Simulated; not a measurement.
# SiGeHO (sextet): inputs that go wrong

2 inputs are run for SiGeHO (sextet) as typed; the log has to tell whether the result can be used and what must change.

Computed with an electronic-structure code, Gaussian basis. Level: the settings change from run to run.

28 further runs of the same task are left out: 13 that didn't finish, 15 set aside as unsound or not needed. Runs told in other sessions of the task aren't counted.

## (1) The system

The geometry is a PBE0/def2-TZVP stationary point (not a proven minimum) of the parent state, kept for this charge and spin. No spin-orbit coupling is included. The filled d shell of Ge may be among the frozen orbitals whatever the setting's name suggests.

4 atoms, charge 0, spin multiplicity 6.

Atoms are counted from 1 here; the program's logs count them from 0.

Bond lengths: Ge1–Si2 2.367 Å, Ge1–H4 1.571 Å, Si2–O3 1.578 Å. Angles: Si2–Ge1–H4 126.9°, Ge1–Si2–O3 76.8°.

## (2) Attempt 1

in.yaml reads:

```yaml
crystal:
  periodic: [false, false, false]
  atoms:
    - {symbol: Ge, position_ang: [0.000000, -0.041029, 0.851607]}
    - {symbol: Si, position_ang: [0.000000, 0.618777, -1.421905]}
    - {symbol: O, position_ang: [0.000000, -0.956801, -1.503152]}
    - {symbol: H, position_ang: [0.000000, 0.902764, 2.107007]}
basis:
  gaussian: {orbitals: 6-31G}
correlation: {method: fic_mrcisd_q, electrons: outside_noble_gas, active_space: {window: {electrons: 7, orbitals: 7}}}
accuracy: high
magnetization: {spin_polarized: true, initial_magnetization: 5}
```

Started as:

```bash
$ dft run in.yaml --threads 1 --pin off --events-out ev --progress --plain --max-ram 2393MiB
```

What it wrote:

```text
Error: invalid value for `correlation.active_space`: it starts from restricted Hartree–Fock orbitals; set hamiltonian.xc: hf without magnetization.spin_polarized
```

Run time: 0.03 s. Hardware: 1 thread of Arm Neoverse V1, shared host.

What is wrong: The run was refused. An active space is asked on unrestricted orbitals. Cure: drop spin_polarized: true.

## (3) Attempt 2

in.yaml reads:

```yaml
crystal:
  periodic: [false, false, false]
  atoms:
    - {symbol: Ge, position_ang: [0.000000, -0.041029, 0.851607]}
    - {symbol: Si, position_ang: [0.000000, 0.618777, -1.421905]}
    - {symbol: O, position_ang: [0.000000, -0.956801, -1.503152]}
    - {symbol: H, position_ang: [0.000000, 0.902764, 2.107007]}
basis:
  gaussian: {orbitals: cc-pVDZ}
magnetization: {spin_polarized: false, initial_magnetization: 11}
hamiltonian: {xc: {name: PBE0}}
correlation: {method: bccd_t, electrons: outside_noble_gas, diis_vectors: 1}
output: {forces: true}
```

The command is unchanged.

What it wrote (excerpt; [...] marks lines left out):

```text
Functional definition: PBE0
  name "PBE0"
  cite "Adamo & Barone, J. Chem. Phys. 110, 6158 (1999) doi:10.1063/1.478522"
  cite "Perdew, Burke & Ernzerhof, Phys. Rev. Lett. 77, 3865 (1996) doi:10.1103/PhysRevLett.77.3865"
  parent pbe
[...]
684 factors; integrals over basis functions are off by at most 1.2e-3 eV
[...]
a density is far from that of the atoms, so the factors are made again for it
731 factors; integrals over basis functions are off by at most 1.0e-3 eV
[...]
mean field -66409.74314497 eV, -2440.5130464369 hartree, gradient 3.3e-6 eV, S^2 35.750000; 3 other end points of the search recorded, 0 dependent functions left out
[...]
20 core orbitals not correlated: weight in the atoms' cores, before any rotation towards them, 0.985 or more for the frozen orbitals, at most 0.022 for the correlated occupied ones
reference -66357.70512994 eV, -2438.6006846572 hartree; 13, 2 occupied and 31, 42 virtual orbitals, 731 factors
second order -4.40706442 eV of doubles, -0.31195102 eV of singles
cycle   1  -5.20098464 eV  change   -4.8e-1 eV  update   5.1e-2
[...]
cycle  41  -5.36025387 eV  change    1.2e-7 eV  update   7.8e-7
perturbative correction -0.07759085 eV, -0.0028514113 hartree
[...]
Total energy: -66363.14297466 eV, -2438.8005217648 hartree
Atom 0 at     0.000000    -0.041029     0.851607 Å, force    -0.000000    -7.616060     2.292572 eV/Å
Atom 1 at     0.000000     0.618777    -1.421905 Å, force     0.000000    20.195337    -6.740879 eV/Å
Atom 2 at     0.000000    -0.956801    -1.503152 Å, force    -0.000000   -18.706995    -3.268643 eV/Å
Atom 3 at     0.000000     0.902764     2.107007 Å, force     0.000000     6.127718     7.716949 eV/Å
Dipole moment:     0.000000    -0.497331    -0.003958 e Å
```

Wall time 33 s (1 thread of Arm Neoverse V1, shared host); peak memory 0.32 GiB.

Diagnosis: The run converged, which proves nothing about the input. Far too many unpaired electrons are asked for. Its energy belongs to the state of multiplicity 12, not to the sextet that was meant. To mend it, set initial_magnetization to that of the wanted state.

## (4) Summary

```csv
attempt,level,ended,cause,time
1,"MRCISD+Q(7,7)/6-31G",refused,an active space is asked on unrestricted orbitals,0.03 s
2,BCCD(T)/cc-pVDZ,converged,far too many unpaired electrons are asked for,33 s
```

1 refused, 1 converged. The input that converges on a wrong geometry or spin is the dangerous one: no error points at it, so geometry and ⟨S²⟩ have to be checked.
